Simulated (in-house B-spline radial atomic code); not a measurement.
# Db⁹⁰⁺: excited configurations

Wanted: excitation energies of Db⁹⁰⁺ as differences of total energies (ΔSCF).

The numbers are computed with in-house B-spline radial atomic code version 1 (Dirac-Hartree-Fock, average of configuration, Fermi nucleus, basis-set limit), except any that are marked as measured or tabulated.

## (1) What is computed

- element: dubnium (Z = 105)
- charge: +90
- electrons: 15
- configuration: [Ne] 3s2 3p3
- Hamiltonian: Dirac-Coulomb
- nucleus: Fermi, rms radius 5.960 fm

Outer shells as boxes (Hund's rule):

[Ne] 3s2 3p3
```
[Ne] core
3s [↑↓]
3p [↑ ][↑ ][↑ ]
```

The boxes draw the filling by Hund's rule, which heavy ions in jj coupling don't follow; these runs average over all states of the configuration.

Settings, as recorded:

```ini
Z = 105
electrons = 15.0
configuration = [Ne] 3s2 3p3
hamiltonian = dirac
method = hf
spin_polarised = False
nucleus = fermi
rms_radius = 5.959947587995139
mass_number = 268
atomic_mass = 268.125669
speed_of_light = 137.035999084
```

This reference run was done before. Its total energy is -27880.045358 hartree, and its levels are (the highest eight at most):

```tsv
orbital	occupation	energy (eV)	<r> (bohr)
1s1/2	2	-171459.8	0.01105
2s1/2	2	-41147.0	0.04502
2p1/2	2	-40239.0	0.03563
2p3/2	4	-32504.5	0.04740
3s1/2	2	-16346.3	0.1128
3p1/2	1	-16024.3	0.1043
3p3/2	2	-13914.8	0.1221
```

## (2) Configuration [Ne] 3s1 3p3 6g1

The settings differ from step 1 so:

```diff
@@ -2,3 +2,3 @@
 electrons = 15.0
-configuration = [Ne] 3s2 3p3
+configuration = [Ne] 3s1 3p3 6g1
 hamiltonian = dirac
```

Main fields of the result record, rounded:

```text
{
  "status": "converged",
  "iterations": 7,
  "energy [hartree]": {"total": -27395.3395865, "kinetic": 39491.3180056, "nuclear": -68494.0642622, "coulomb": 1848.67220184, "exact_exchange": -241.265531611},
  "breit [hartree]": {"gaunt": 51.96691, "retardation": -4.461194, "frequency_dependence": -1.638169},
  "qed [hartree]": {"self_energy": 59.62443, "uehling": -18.87135, "wichmann_kroll": 1.142928},
  "recoil [hartree]": 0.03655915,
  "total_with_corrections [hartree]": -27307.5394775,
  "orbitals [hartree, bohr; first row names the columns]": [
    ["name", "occ", "eps", "<r>"],
    ["1s1/2", 2.0, -6310.5489, 0.011052],
    ["2s1/2", 2.0, -1519.304, 0.04502],
    ["2p1/2", 2.0, -1486.7378, 0.035595],
    ["2p3/2", 4.0, -1201.9119, 0.04735],
    ["3s1/2", 1.0, -606.11261, 0.11246],
    ["3p1/2", 1.0, -593.75012, 0.10395],
    ["3p3/2", 2.0, -515.63076, 0.12172],
    ["6g7/2", 0.44444, -116.22277, 0.47579],
    ["6g9/2", 0.55556, -115.785, 0.47833]
  ],
  "sum_r [bohr^k]": {"-1": 652.7745, "1": 1.309777, "2": 0.3379722},
  "energy_minus_base [hartree]": 484.705771,
  "energy_minus_base_with_corrections [hartree]": 483.036503
}
```

Wall time 0.65 s (1 thread, shared host).

energy_minus_base is the energy less that of the reference run.

## (3) [Ne] 3s2 3p2 7f1

The settings differ from step 2 so:

```diff
@@ -2,3 +2,3 @@
 electrons = 15.0
-configuration = [Ne] 3s1 3p3 6g1
+configuration = [Ne] 3s2 3p2 7f1
 hamiltonian = dirac
```

Results of the run:

```text
{
  "status": "converged",
  "iterations": 7,
  "energy [hartree]": {"total": -27428.7547243, "kinetic": 39697.4256425, "nuclear": -68724.867125, "coulomb": 1845.98363349, "exact_exchange": -247.296875271},
  "breit [hartree]": {"gaunt": 51.84388, "retardation": -4.414008, "frequency_dependence": -1.562815},
  "qed [hartree]": {"self_energy": 60.52902, "uehling": -19.20668, "wichmann_kroll": 1.160904},
  "recoil [hartree]": 0.03735474,
  "total_with_corrections [hartree]": -27340.3670742,
  "orbitals [hartree, bohr; first row names the columns]": [
    ["name", "occ", "eps", "<r>"],
    ["1s1/2", 2.0, -6311.1469, 0.011052],
    ["2s1/2", 2.0, -1520.2262, 0.044987],
    ["2p1/2", 2.0, -1487.1833, 0.035598],
    ["2p3/2", 4.0, -1202.416, 0.047353],
    ["3s1/2", 2.0, -605.89588, 0.11252],
    ["3p1/2", 0.66667, -594.79052, 0.10397],
    ["3p3/2", 1.3333, -516.81951, 0.12167],
    ["7f5/2", 0.42857, -86.164902, 0.72439],
    ["7f7/2", 0.57143, -85.665678, 0.7292]
  ],
  "sum_r [bohr^k]": {"-1": 654.9818, "1": 1.556411, "2": 0.6784379},
  "energy_minus_base [hartree]": 451.290634,
  "energy_minus_base_with_corrections [hartree]": 450.208907
}
```

Wall time 0.64 s (1 thread, shared host).

## (4) Run with [Ne] 3s2 3p2 7d1

The settings differ from step 3 so:

```diff
@@ -2,3 +2,3 @@
 electrons = 15.0
-configuration = [Ne] 3s2 3p2 7f1
+configuration = [Ne] 3s2 3p2 7d1
 hamiltonian = dirac
```

Results of the run:

```text
{
  "status": "converged",
  "iterations": 7,
  "energy [hartree]": {"total": -27430.1530479, "kinetic": 39700.2889569, "nuclear": -68728.9878607, "coulomb": 1845.91688206, "exact_exchange": -247.371026213},
  "breit [hartree]": {"gaunt": 51.87342, "retardation": -4.421224, "frequency_dependence": -1.563298},
  "qed [hartree]": {"self_energy": 60.53061, "uehling": -19.20646, "wichmann_kroll": 1.160891},
  "recoil [hartree]": 0.03731624,
  "total_with_corrections [hartree]": -27341.7417953,
  "orbitals [hartree, bohr; first row names the columns]": [
    ["name", "occ", "eps", "<r>"],
    ["1s1/2", 2.0, -6311.1062, 0.011052],
    ["2s1/2", 2.0, -1520.2285, 0.044988],
    ["2p1/2", 2.0, -1487.1725, 0.035599],
    ["2p3/2", 4.0, -1202.4224, 0.047354],
    ["3s1/2", 2.0, -605.94989, 0.11252],
    ["3p1/2", 0.66667, -594.84039, 0.10398],
    ["3p3/2", 1.3333, -516.87385, 0.12168],
    ["7d3/2", 0.4, -87.973016, 0.74118],
    ["7d5/2", 0.6, -86.814636, 0.75169]
  ],
  "sum_r [bohr^k]": {"-1": 655.0211, "1": 1.57678, "2": 0.7094384},
  "energy_minus_base [hartree]": 449.89231,
  "energy_minus_base_with_corrections [hartree]": 448.834186
}
```

It took 0.65 s on 1 thread, shared host.

Radial density 4πr²n(r) and radial functions P(r) = rR(r):

```tsv
r (bohr)	4πr²n	3p3/2	7d5/2
0.00118	57.77	0.0282	0.0001
0.00177	86.60	0.0577	0.0002
0.00266	121.7	0.1167	0.0008
0.00399	155.4	0.2296	0.0023
0.00599	173.8	0.4359	0.0070
0.00899	164.9	0.7812	0.0206
0.0135	141.8	1.2803	0.0570
0.0202	146.9	1.8046	0.1439
0.0303	179.1	1.9475	0.3199
0.0455	149.2	1.0247	0.5670
0.0683	70.77	-1.1441	0.6340
0.102	49.73	-3.0126	0.0524
0.154	22.66	-2.5388	-0.7612
0.231	1.686	-0.7971	0.2254
0.346	0.2656	-0.0688	0.5405
0.519	1.062	-0.0009	-1.0468
0.779	2.145	0.0000	1.4445
1.17	0.2420	0.0000	0.5071
1.75	4.098e-05	0.0000	0.0068
2.63	2.568e-09	0.0000	0.0000
```

On the record's full grid the radial density has clear maxima near r = 0.0060, 0.030, 0.52, 0.78 bohr.

X-ray form factor of the spherical density:

```tsv
sinθ/λ (1/Å)	f (electrons)
0	15.000
0.1	14.949
0.2	14.804
0.3	14.593
0.4	14.350
0.6	13.905
0.8	13.623
1	13.457
1.4	13.003
1.8	12.322
2.5	11.134
4	8.598
6	6.336
```

## (5) Run with [Ne] 3s2 3p2 5g1

The settings differ from step 4 so:

```diff
@@ -2,3 +2,3 @@
 electrons = 15.0
-configuration = [Ne] 3s2 3p2 7d1
+configuration = [Ne] 3s2 3p2 5g1
 hamiltonian = dirac
```

Results of the run:

```text
{
  "status": "converged",
  "iterations": 7,
  "energy [hartree]": {"total": -27509.7182976, "kinetic": 39778.5965909, "nuclear": -68912.2141669, "coulomb": 1871.18799955, "exact_exchange": -247.288721157},
  "breit [hartree]": {"gaunt": 51.8405, "retardation": -4.413207, "frequency_dependence": -1.563125},
  "qed [hartree]": {"self_energy": 60.52911, "uehling": -19.20676, "wichmann_kroll": 1.160909},
  "recoil [hartree]": 0.03752009,
  "total_with_corrections [hartree]": -27421.3333603,
  "orbitals [hartree, bohr; first row names the columns]": [
    ["name", "occ", "eps", "<r>"],
    ["1s1/2", 2.0, -6309.3636, 0.011052],
    ["2s1/2", 2.0, -1518.4381, 0.044986],
    ["2p1/2", 2.0, -1485.3975, 0.035597],
    ["2p3/2", 4.0, -1200.6262, 0.047352],
    ["3s1/2", 2.0, -604.05986, 0.11252],
    ["3p1/2", 0.66667, -592.95881, 0.10397],
    ["3p3/2", 1.3333, -514.98534, 0.12168],
    ["5g7/2", 0.44444, -167.26065, 0.29684],
    ["5g9/2", 0.55556, -166.5093, 0.29913]
  ],
  "sum_r [bohr^k]": {"-1": 656.7661, "1": 1.127389, "2": 0.1772803},
  "energy_minus_base [hartree]": 370.32706,
  "energy_minus_base_with_corrections [hartree]": 369.242621
}
```

Run time: 0.6 s. Hardware: 1 thread, shared host.

## (6) [Ne] 3s2 3p2 5f1

The settings differ from step 5 so:

```diff
@@ -2,3 +2,3 @@
 electrons = 15.0
-configuration = [Ne] 3s2 3p2 5g1
+configuration = [Ne] 3s2 3p2 5f1
 hamiltonian = dirac
```

Results of the run:

```text
{
  "status": "converged",
  "iterations": 7,
  "energy [hartree]": {"total": -27511.5960641, "kinetic": 39781.9784592, "nuclear": -68917.4367997, "coulomb": 1871.30047459, "exact_exchange": -247.438198098},
  "breit [hartree]": {"gaunt": 51.85291, "retardation": -4.416186, "frequency_dependence": -1.562227},
  "qed [hartree]": {"self_energy": 60.52743, "uehling": -19.20617, "wichmann_kroll": 1.160875},
  "recoil [hartree]": 0.03752593,
  "total_with_corrections [hartree]": -27423.2019117,
  "orbitals [hartree, bohr; first row names the columns]": [
    ["name", "occ", "eps", "<r>"],
    ["1s1/2", 2.0, -6309.3073, 0.011052],
    ["2s1/2", 2.0, -1518.3874, 0.044987],
    ["2p1/2", 2.0, -1485.3429, 0.035598],
    ["2p3/2", 4.0, -1200.5799, 0.047354],
    ["3s1/2", 2.0, -604.19009, 0.11255],
    ["3p1/2", 0.66667, -593.06507, 0.104],
    ["3p3/2", 1.3333, -515.14564, 0.12172],
    ["5f5/2", 0.42857, -169.49923, 0.33505],
    ["5f7/2", 0.57143, -168.13797, 0.33869]
  ],
  "sum_r [bohr^k]": {"-1": 656.8158, "1": 1.16654, "2": 0.209519},
  "energy_minus_base [hartree]": 368.449294,
  "energy_minus_base_with_corrections [hartree]": 367.374069
}
```

It took 0.63 s on 1 thread, shared host.

## (7) All configurations in order

| net move | configuration | energy above the reference (eV) | with Breit, QED, recoil (eV) | largest <r> (bohr) |
| --- | --- | --- | --- | --- |
| 3p → 5f | [Ne] 3s2 3p2 5f1 | 10026.0 | 9996.76 | 0.339 |
| 3p → 5g | [Ne] 3s2 3p2 5g1 | 10077.1 | 10047.6 | 0.299 |
| 3p → 7d | [Ne] 3s2 3p2 7d1 | 12242.2 | 12213.4 | 0.752 |
| 3p → 7f | [Ne] 3s2 3p2 7f1 | 12280.2 | 12250.8 | 0.729 |
| 3s → 6g | [Ne] 3s1 3p3 6g1 | 13189.5 | 13144.1 | 0.478 |

Quantum defects of the promoted electron, δ = n − ζ/√(−2ε) with ζ = 91 and ε its orbital energy in hartree:

| promotion | δ |
| --- | --- |
| 3p → 5f | 0.046 |
| 3p → 5g | 0.018 |
| 3p → 7d | 0.112 |
| 3p → 7f | 0.056 |
| 3s → 6g | 0.025 |

What this shows: At the bottom stands 3p → 5f (10026.0 eV), at the top 3s → 6g (13189.5 eV). Of those tabulated, the defect is largest for 7d (0.11) and least for 5g (0.02); at this charge much of the defect is relativistic. These are averages over configurations, without correlation, not spectroscopic levels.
